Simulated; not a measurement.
# Al3Ni2: further runs on a relaxed guess, part 2 of 4

Aim: for this structure of Al3Ni2, see whether it has a gap, which orbitals make up the states near it and how charge is shared, tighten the relaxation, compute its phonons and see how the gap depends on the level of theory.

DFT PBE, scalar-relativistic, plane waves, PAW.

### Step 4. Relaxing to 0.001 eV/Å, on the response runs' mesh and smearing

Input file input.yaml:

```yaml
crystal:
  lattice:
    - [4.0429753888, 0.0, 0.0]
    - [-2.0214876944, 3.5013193935, 0.0]
    - [0.0, 0.0, 4.905042234]
  atoms:
    - { symbol: Al, position: [0.0, 0.0, 0.0] }
    - { symbol: Al, position: [0.3333333333, 0.6666666667, 0.6475590249] }
    - { symbol: Al, position: [0.6666666667, 0.3333333333, 0.3524409751] }
    - { symbol: Ni, position: [0.3333333333, 0.6666666667, 0.1464816918] }
    - { symbol: Ni, position: [0.6666666667, 0.3333333333, 0.8535183082] }
basis:
  ecutwfc: 420
kpoints:
  mp_grid: { grid: [12, 12, 8] }
hamiltonian:
  xc: pbe
scf:
  occupations: { method: fermi_dirac, width: 0.15 }
output:
  forces: true
  stress: true
  eigenvalues: true
relax:
  adjacent_minimum: "off"
  f_tol: 0.001
  max_steps: 60
  cell: { stress_tol: 0.01 }
```

Run with:

```sh
$ dft run input.yaml --threads 1 --pin off --max-ram 2560MiB --backend cpu --events-out ev --progress --plain --runs-dir out
```

Log:

```text
Warning: RAYON_NUM_THREADS=1 ignored (pool sized by the plan → 1); use --threads N
Engine: dft, aarch64-unknown-linux-gnu
Pseudopotentials: kind: paw
Pseudopotential: Al, paw, valence charge 3, recommended cutoff 420 eV (normal), Al.paw
Pseudopotential: Ni, paw, valence charge 18, recommended cutoff 420 eV (normal), Ni.paw
Functional definition: PBE
  parameter kappa = 0.804
  parameter beta = 0.06672455060314922
  exchange = pbe_x(kappa = kappa, mu = beta*pi^2/3)
  correlation = pbe_c(beta = beta)
Crystal: 5 atoms, lattice volume = 69.435 Å³
Basis set: ecut = 420 eV, 1373 PW (Γ), exchange–correlation on 60×60×72 points (8 copies of the dense FFT grid, shifted against one another)
Bands: 28, of which v1, the nominal top of the filled ones, is band 23 counted from 1 (22 counted from 0)
Symmetry: 12 space group operations
Space group: P-3m1 (ITA 164), of the structure as read, at distance tolerance 4.1e-5 Å
k-points: 131 of 1152
Non-local potential: Al, projectors of the file, l = 0: 2, l = 1: 2, l = 2: 1
Non-local potential: Ni, projectors of the file, l = 0: 3, l = 1: 2, l = 2: 3, l = 3: 1
PAW form: soft (Blöchl's): semilocal exchange-correlation on the pseudo side does not see the compensation charge
PAW one-centre angular grid: Al, 110 points (default); XC on 64 Gauss nodes
PAW one-centre angular grid: Ni, 590 points (default); XC on 64 Gauss nodes
Initial density: superposition of atomic densities (neutral atoms: chi_scale 0, normalization atom), corrected by the library's trained network
Initial wavefunctions: pseudopotential atomic-orbital guess
Functional: x = pbe(κ = 0.804, μ = 0.2195149727645171), c = pbe(β = 0.06672455060314922)
SCF iter   1: F=—  HF=-13295.064444 eV  |F-HF|=—  |Δ(HF+E_count)|=         —  Δρ=2.20e-3  dr2=2.11e-3  ethr=1.77e-3  ⟨swp⟩=5.9  Hψ=16277  notcnv=0
preconditioner: auto → Kerker (q_TF=auto, 2.538 Å⁻¹)  [metal: Δε(μ)=0.013 eV  Ē_g=6.560 eV  σ=0.150 eV  W_gap=0.02  n_scr=20 (ndim 8)  ℏωp=24.0 eV  f_vac=0.000  D(μ)=1.36/eV (n_scr^D=8)]
SCF iter   2: F=—  HF=-13295.064275 eV  |F-HF|=—  |Δ(HF+E_count)|=   1.68e-4  Δρ=1.17e-3  dr2=7.19e-4  ethr=4.69e-6  ⟨swp⟩=2.0  Hψ=7234  notcnv=0
SCF iter   3: F=—  HF=-13295.064253 eV  |F-HF|=—  |Δ(HF+E_count)|=   2.24e-5  Δρ=4.85e-4  dr2=1.71e-4  ethr=1.60e-6  ⟨swp⟩=2.8  Hψ=5723  notcnv=0
SCF iter   4: F=—  HF=-13295.064234 eV  |F-HF|=—  |Δ(HF+E_count)|=   1.85e-5  Δρ=1.48e-4  dr2=1.22e-5  ethr=3.80e-7  ⟨swp⟩=2.2  Hψ=5376  notcnv=0
SCF iter   5: F=—  HF=-13295.064235 eV  |F-HF|=—  |Δ(HF+E_count)|=   1.42e-7  Δρ=6.29e-5  dr2=1.98e-6  ethr=2.70e-8  ⟨swp⟩=1.2  Hψ=3991  notcnv=0
SCF iter   6: F=-13295.064234 eV  HF=-13295.064234 eV  |F-HF|=2.18e-8  |Δ(HF+E_count)|=   1.33e-7  Δρ=7.32e-6  dr2=3.13e-8  ethr=2.22e-10  ⟨swp⟩=4.2  Hψ=15903  notcnv=0
SCF 1 converged in 6 iterations: F = -13295.064234 eV  dr2 = 3.13e-8
relax step   1: F+E_penalty+E_count = -13295.06423438 eV  Δ(F+E_penalty+E_count) = +0.000e0 eV  max|allowed force component| = 1.210e-2 eV/Å  Δτ_max = 0.0000 Å  P = +0.125 GPa  Ω = 69.435 Å³  (6 SCF iters, dr2 threshold 1.00e-7 eV, accepted)
Crystal: 5 atoms, lattice volume = 69.474 Å³
Initial density: handed on by an earlier stage of this run
Initial wavefunctions: those handed on with the density
iter 1 solved again at ethr=1.53e-8 eV; its pass at ethr=3.10e-3 eV (dr2=6.88e-6 eV) is discarded
SCF iter   1: F=—  HF=-13295.064249 eV  |F-HF|=—  |Δ(HF+E_count)|=         —  Δρ=6.55e-5  dr2=6.70e-6  ethr=1.53e-8  ⟨swp⟩=2.2  Hψ=17257  notcnv=0
preconditioner: auto → Kerker (q_TF=auto, 2.538 Å⁻¹)  [metal: Δε(μ)=0.010 eV  Ē_g=6.555 eV  σ=0.150 eV  W_gap=0.02  n_scr=20 (ndim 8)  ℏωp=24.0 eV  f_vac=0.000  D(μ)=1.37/eV (n_scr^D=8)]
SCF iter   2: F=—  HF=-13295.064252 eV  |F-HF|=—  |Δ(HF+E_count)|=   3.52e-6  Δρ=3.42e-5  dr2=3.26e-6  ethr=1.49e-8  ⟨swp⟩=1.0  Hψ=3668  notcnv=0
SCF iter   3: F=—  HF=-13295.064252 eV  |F-HF|=—  |Δ(HF+E_count)|=   8.24e-7  Δρ=1.25e-5  dr2=2.43e-7  ethr=7.24e-9  ⟨swp⟩=2.2  Hψ=5363  notcnv=0
iter 4 did not close the SCF: its close was put off for the readings that it lacked (scf_convergence_deferred on its scf_iter line)
SCF iter   4: F=-13295.064252 eV  HF=-13295.064252 eV  |F-HF|=2.56e-8  |Δ(HF+E_count)|=   6.48e-8  Δρ=6.43e-6  dr2=3.99e-8  ethr=5.41e-10  ⟨swp⟩=2.0  Hψ=5379  notcnv=0
iter 5 did not close the SCF: its close was put off for the readings that it lacked (scf_convergence_deferred on its scf_iter line)
SCF iter   5: F=-13295.064252 eV  HF=-13295.064252 eV  |F-HF|=1.05e-9  |Δ(HF+E_count)|=   2.32e-9  Δρ=2.47e-6  dr2=4.29e-9  ethr=8.87e-11  ⟨swp⟩=2.3  Hψ=5484  notcnv=0
SCF iter   6: F=-13295.064252 eV  HF=-13295.064252 eV  |F-HF|=2.91e-11  |Δ(HF+E_count)|=  3.51e-10  Δρ=5.37e-7  dr2=2.57e-10  ethr=9.53e-12  ⟨swp⟩=2.0  Hψ=10971  notcnv=0
SCF 2 converged in 6 iterations: F = -13295.064252 eV  dr2 = 2.57e-10
relax step   2: F+E_penalty+E_count = -13295.06425157 eV  Δ(F+E_penalty+E_count) = -1.718e-5 eV  max|allowed force component| = 7.019e-3 eV/Å  Δτ_max = 0.0003 Å  P = +0.046 GPa  Ω = 69.474 Å³  energy of the carried Pulay correction = -1.419e-5 eV  (6 SCF iters, dr2 threshold 4.16e-8 eV, accepted)
Crystal: 5 atoms, lattice volume = 69.497 Å³
iter 1 solved again at ethr=1.82e-8 eV; its pass at ethr=3.10e-3 eV (dr2=8.17e-6 eV) is discarded
SCF iter   1: F=—  HF=-13295.064250 eV  |F-HF|=—  |Δ(HF+E_count)|=         —  Δρ=6.23e-5  dr2=8.29e-6  ethr=1.82e-8  ⟨swp⟩=2.2  Hψ=15954  notcnv=0
preconditioner: auto → Kerker (q_TF=auto, 2.538 Å⁻¹)  [metal: Δε(μ)=0.011 eV  Ē_g=6.553 eV  σ=0.150 eV  W_gap=0.02  n_scr=20 (ndim 8)  ℏωp=24.0 eV  f_vac=0.000  D(μ)=1.37/eV (n_scr^D=8)]
SCF iter   2: F=—  HF=-13295.064254 eV  |F-HF|=—  |Δ(HF+E_count)|=   3.70e-6  Δρ=3.75e-5  dr2=3.81e-6  ethr=1.82e-8  ⟨swp⟩=1.0  Hψ=3668  notcnv=0
SCF iter   3: F=—  HF=-13295.064252 eV  |F-HF|=—  |Δ(HF+E_count)|=   1.72e-6  Δρ=7.40e-6  dr2=7.20e-8  ethr=8.48e-9  ⟨swp⟩=2.0  Hψ=5334  notcnv=0
SCF iter   4: F=—  HF=-13295.064252 eV  |F-HF|=—  |Δ(HF+E_count)|=   1.88e-8  Δρ=5.01e-6  dr2=2.15e-8  ethr=1.60e-10  ⟨swp⟩=2.0  Hψ=5379  notcnv=0
iter 5 did not close the SCF: its close was put off for the readings that it lacked (scf_convergence_deferred on its scf_iter line)
SCF iter   5: F=-13295.064252 eV  HF=-13295.064252 eV  |F-HF|=1.16e-9  |Δ(HF+E_count)|=   2.72e-9  Δρ=2.11e-6  dr2=2.75e-9  ethr=4.77e-11  ⟨swp⟩=2.4  Hψ=4931  notcnv=0
SCF iter   6: F=-13295.064252 eV  HF=-13295.064252 eV  |F-HF|=9.09e-12  |Δ(HF+E_count)|=  2.91e-11  Δρ=5.51e-7  dr2=2.78e-10  ethr=6.11e-12  ⟨swp⟩=2.6  Hψ=12466  notcnv=0
SCF 3 converged in 6 iterations: F = -13295.064252 eV  dr2 = 2.78e-10
relax step   3: F+E_penalty+E_count = -13295.06425180 eV  Δ(F+E_penalty+E_count) = -2.330e-7 eV  max|allowed force component| = 6.054e-4 eV/Å  Δτ_max = 0.0004 Å  P = -0.001 GPa  Ω = 69.497 Å³  energy of the carried Pulay correction = -2.242e-5 eV  (6 SCF iters, dr2 threshold 5.56e-9 eV, accepted)
Initial wavefunctions: pseudopotential atomic-orbital guess (no wavefunctions were taken with the density)
iter 1 solved again at ethr=5.58e-7 eV; its pass at ethr=3.10e-3 eV (dr2=2.51e-4 eV) is discarded
SCF iter   1: F=—  HF=-13295.064249 eV  |F-HF|=—  |Δ(HF+E_count)|=         —  Δρ=8.25e-5  dr2=1.00e-7  ethr=5.58e-7  ⟨swp⟩=2.7  Hψ=24275  notcnv=0
eigensolver tolerance schedule: the retry pair's looser diagonalisation over-reported the residual by 2499.28 of it (diagonalisation noise at 0.82 of the residual, at the tolerance the schedule requests for it); recorded, not acted on — ethr = c·dr2/N_el stays at c = 1.0e-1
SCF iter   2: F=—  HF=-13295.064269 eV  |F-HF|=—  |Δ(HF+E_count)|=   2.05e-5  Δρ=4.19e-5  dr2=2.59e-8  ethr=2.23e-10  ⟨swp⟩=2.9  Hψ=7696  notcnv=0
SCF iter   3: F=—  HF=-13295.064275 eV  |F-HF|=—  |Δ(HF+E_count)|=   5.57e-6  Δρ=2.74e-6  dr2=1.41e-9  ethr=5.76e-11  ⟨swp⟩=1.0  Hψ=3668  notcnv=0
SCF iter   4: F=—  HF=-13295.064275 eV  |F-HF|=—  |Δ(HF+E_count)|=   1.48e-8  Δρ=3.30e-7  dr2=6.84e-11  ethr=3.13e-12  ⟨swp⟩=2.3  Hψ=5256  notcnv=0
SCF iter   5: F=—  HF=-13295.064275 eV  |F-HF|=—  |Δ(HF+E_count)|=  6.37e-11  Δρ=2.04e-7  dr2=4.12e-11  ethr=1.00e-12  ⟨swp⟩=1.0  Hψ=3668  notcnv=0
iter 6 did not close the SCF: its close was put off for the readings that it lacked (scf_convergence_deferred on its scf_iter line)
SCF iter   6: F=-13295.064275 eV  HF=-13295.064275 eV  |F-HF|=3.64e-12  |Δ(HF+E_count)|=  7.28e-12  Δρ=4.77e-8  dr2=1.97e-12  ethr=1.00e-12  ⟨swp⟩=1.0  Hψ=3668  notcnv=0
iter 7 did not close the SCF: its close was put off for the readings that it lacked (scf_convergence_deferred on its scf_iter line)
SCF iter   7: F=-13295.064275 eV  HF=-13295.064275 eV  |F-HF|=3.64e-12  |Δ(HF+E_count)|=    0.00e0  Δρ=2.61e-8  dr2=4.31e-13  ethr=1.00e-12  ⟨swp⟩=1.0  Hψ=3668  notcnv=0
iter 8 did not close the SCF: its close was put off for the readings that it lacked (scf_convergence_deferred on its scf_iter line)
SCF iter   8: F=-13295.064275 eV  HF=-13295.064275 eV  |F-HF|=3.64e-12  |Δ(HF+E_count)|=    0.00e0  Δρ=1.17e-8  dr2=9.57e-14  ethr=1.00e-12  ⟨swp⟩=1.0  Hψ=3668  notcnv=0
iter 9 did not close the SCF: its close was put off for the readings that it lacked (scf_convergence_deferred on its scf_iter line)
SCF iter   9: F=-13295.064275 eV  HF=-13295.064275 eV  |F-HF|=5.46e-12  |Δ(HF+E_count)|=    0.00e0  Δρ=4.50e-9  dr2=1.45e-14  ethr=1.00e-12  ⟨swp⟩=1.0  Hψ=3668  notcnv=0
SCF iter  10: F=-13295.064275 eV  HF=-13295.064275 eV  |F-HF|=7.28e-12  |Δ(HF+E_count)|=    0.00e0  Δρ=4.87e-10  dr2=8.40e-17  ethr=1.00e-12  ⟨swp⟩=2.2  Hψ=10909  notcnv=0
SCF 4 converged in 10 iterations: F = -13295.064275 eV  dr2 = 8.40e-17
relax step   4: F+E_penalty+E_count = -13295.06427472 eV  Δ(F+E_penalty+E_count) = -2.292e-5 eV  max|allowed force component| = 6.011e-4 eV/Å  Δτ_max = 0.0000 Å  P = -0.001 GPa  Ω = 69.497 Å³  stress off target by 1.32e-3 GPa  SCF on the basis re-selected at this cell (its energy is not comparable with the rows above)  (10 SCF iters)
basis re-selected at this cell: Δ(F+E_penalty+E_count) = -2.292e-5 eV, ΔP = +0.000 GPa vs the last step (what re-selecting the basis moved, of the pressure what is left beyond the Pulay correction that the steps carried, after the strain that the cell walked since its last selection, with what the two solves' SCF thresholds leave and, on support functions, any second-order correction that the steps lacked; it is no measure of the basis error at this ecutwfc). This SCF's stress stands 1.32e-3 GPa from its target on what of the cell is left free (relax.cell.stress_tol is 1.00e-2 GPa) and its largest allowed force component is 6.01e-4 eV/Å (relax.f_tol is 1.00e-3 eV/Å): within both
SCF converged after 10 iterations
Free energy (F): -13295.064275 eV
Harris-Foulkes:  -13295.064275 eV  (|F-HF|=7.28e-12)
Internal energy: -13294.959812 eV  (E = F + TS)
E sigma→0 (E₀):  -13295.012043 eV
Entropy (-TS):   -0.104463 eV (-20.893 meV/atom)
Fermi energy:    10.980585 eV
--- Per-component energies (eV) ---
  E_band       = -774.649482
  E_kinetic    = 641.955257
  E_local      = -10298.725663  (includes V_loc(G=0)·N_el)
  E_nonlocal   = 1299.738671
  E_hartree    = 4478.513936
  E_xc         = -291.950462
  E_vxc        = -309.769220  (∫ρ·V_xc dr)
  E_paw        = -4663.208830  (= ΣΔE_a)
  E_vpaw       = -1064.877387  (= ΣTr[D̂ρ^β])
  E_aug_tail   = 0.000988  (compensation charges beyond the density's cutoff)
  E_ewald      = -4461.283710
  E_smearing   = -0.104463  (= −TS)
  E_closure    = -0.000000  (closes the sum)
  Σ components = -13295.064275   (vs F -13295.064275, Δ=0.00e0)
--- Forces (eV/Å), atoms counted from 1 ---
  atom   1  Al    -0.00000000     0.00000000     0.00000000
  atom   2  Al    -0.00000000     0.00000000    -0.00022268
  atom   3  Al     0.00000000    -0.00000000     0.00022268
  atom   4  Ni     0.00000000    -0.00000000     0.00060113
  atom   5  Ni     0.00000000     0.00000000    -0.00060113
  max |Σ_I F_I| component: 4.63e-18 eV/Å
--- Stress (GPa, compression-positive) ---
       -0.001325      -0.000000       0.000000
       -0.000000      -0.001325      -0.000000
        0.000000      -0.000000       0.000466
  P = ⅓ Tr σ = -0.0007 GPa (-0.007 kbar)
--- Band table (eV; the first three rows and the last of 131) ---
  k-point 0: bands = ["-92.3525", "-92.3481", "-52.7817", "-52.7689", "-52.7495", "-52.7495", "-52.7310", "-52.7310", "0.5819", "5.8548", "6.2117", "7.5241", "7.5241", "8.1056", "8.1056", "8.9286", "8.9286", "9.3008", "9.3756", "9.3756", "9.7339", "12.2055", "12.2055", "14.0560", "14.0560", "15.1828", "15.4625", "17.7311"]
  k-point 1: bands = ["-92.3525", "-92.3481", "-52.7817", "-52.7689", "-52.7495", "-52.7495", "-52.7310", "-52.7310", "0.6760", "5.0257", "6.8070", "7.5101", "7.5101", "8.0916", "8.0916", "8.9573", "8.9573", "9.1482", "9.3822", "9.3822", "10.3046", "12.3077", "12.3077", "14.0950", "14.0950", "15.1813", "15.4950", "16.9745"]
  k-point 2: bands = ["-92.3525", "-92.3481", "-52.7817", "-52.7690", "-52.7495", "-52.7495", "-52.7310", "-52.7310", "0.9532", "4.0082", "7.2378", "7.4780", "7.4780", "8.0576", "8.0576", "9.0388", "9.0388", "9.0538", "9.3827", "9.3827", "11.5151", "12.6111", "12.6111", "14.1946", "14.1946", "15.1559", "15.6183", "15.9649"]
  k-point 130: bands = ["-92.3503", "-92.3503", "-52.7782", "-52.7782", "-52.7523", "-52.7376", "-52.7376", "-52.7286", "5.2370", "5.4392", "5.4392", "5.8724", "5.8724", "6.7096", "8.3852", "8.3852", "8.4925", "9.0899", "9.2270", "9.2270", "9.3938", "9.6525", "9.6525", "10.8624", "16.7489", "17.5908", "17.5908", "18.7974"]
--- Relaxed structure (3 steps of the walk, 3 accepted, 1 SCFs on fresh bases) ---
  F+E_penalty+E_count = -13295.06427472 eV   max|allowed force component| = 6.011e-4 eV/Å   (the final SCF, on the basis selected at the relaxed cell)
  cell:  # Å, volume = 69.4965 Å³
    - [4.0441869573572085, 0.0, -2.5259328083994034e-33]
    - [-2.0220934786786042, 3.502368642725037, -2.4331040765619817e-32]
    - [-6.129053933844164e-34, -3.5548512816296154e-32, 4.906480860362645]
  atoms:
    - { symbol: Al, position: [-1.4487215594297567e-35, 5.9589653839354636e-36, -4.4207659007304866e-21] }
    - { symbol: Al, position: [0.3333333333333333, 0.6666666666666666, 0.6474270998867585] }
    - { symbol: Al, position: [0.6666666666666665, 0.3333333333333333, 0.35257290011324127] }
    - { symbol: Ni, position: [0.3333333333333333, 0.6666666666666666, 0.14661422939229554] }
    - { symbol: Ni, position: [0.6666666666666665, 0.3333333333333333, 0.8533857706077044] }
```

Wall time 59 s (1 thread of Arm Neoverse V1, shared host); peak memory 0.48 GiB.

Step by step:

```
step  E - E(step 1) (eV/cell)  largest force component (eV/Å)  pressure (GPa)  volume (Å³)
   1                   0.0000                          0.0121            0.13        69.43
   2                   0.0000                          0.0070            0.05        69.47
   3                   0.0000                          0.0006            0.00        69.50
   4                   0.0000                          0.0006            0.00        69.50
```

Step 1 is the start. Step 4 repeats the geometry before it on a plane-wave basis chosen anew for that cell, so its energy need not be comparable with the rows above.

|  | before | after | change |
| --- | --- | --- | --- |
| a (Å) | 4.043 | 4.044 | 0.0 % |
| b (Å) | 4.043 | 4.044 | 0.0 % |
| c (Å) | 4.905 | 4.906 | 0.0 % |
| volume (Å³/atom) | 13.89 | 13.90 | +0.1 % |
| shortest distance (Å) | 2.442 | 2.443 | 0.0 % |
| space group (0.01 Å) | P-3m1 | P-3m1 | same |

Forces and stress were held to the start's 12 operations: a distortion of lower symmetry was not tested.

[end of part 2 of 4]
